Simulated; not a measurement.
# Cd²⁺ in [Kr] 4d10: an all-electron calculation

Aim: the levels, the sizes of the orbitals and the parts of the energy of the cadmium ion Cd2+.

Method: scalar-relativistic Kohn-Sham, revPBE, spin-polarised, spherical densities, point nucleus. Code: a radial shooting solver on a logarithmic mesh, Libxc functionals.

## Step 1: The atom as given

- element: cadmium (Z = 48)
- charge: +2
- electrons: 46
- configuration: [Kr] 4d10

The outer shells:

Cd²⁺
```
[Kr] core
4d [↑↓][↑↓][↑↓][↑↓][↑↓]
```

## Step 2: The run

The run's settings:

```text
Z 48
configuration [Kr] 4d10
relativity scalar-relativistic
functional pbe_r,pbe
spin polarised
nucleus point
c 137.035999084
```

Run with:

```console
$ python run_ks.py task.json out
```

The same process makes all the runs of this session.

**Question.** What will this run give?

As calculated:

```
                        quantity                   value
                    total energy     -5593.92217 hartree
exchange-correlation share of it                  2.75 %
                            −T/E                  1.0406
          highest occupied level          4d, -30.356 eV
    most extended occupied level  4d up, <r> = 1.25 bohr
 radius at density 0.001 e/bohr³               3.24 bohr
    maxima of the radial density                       4
         ionisation energy, NIST         37.47 (exp.) eV
```

4 principal shells are occupied and 4 maxima appear in the radial density. Relativity lifts −T/E to 1.041. Minus the highest eigenvalue, 30.356 eV, is 81 % of the tabulated ionisation energy (37.47 eV); the potential of a semilocal functional falls off too fast, so its top eigenvalue is too shallow. 

**Sources of the measured values.**

NIST reports: ionisation energy of Cd²⁺ 37.468 ± 0.006 eV.

The run behind this took 0.2 s of wall time on one thread (processor not recorded).
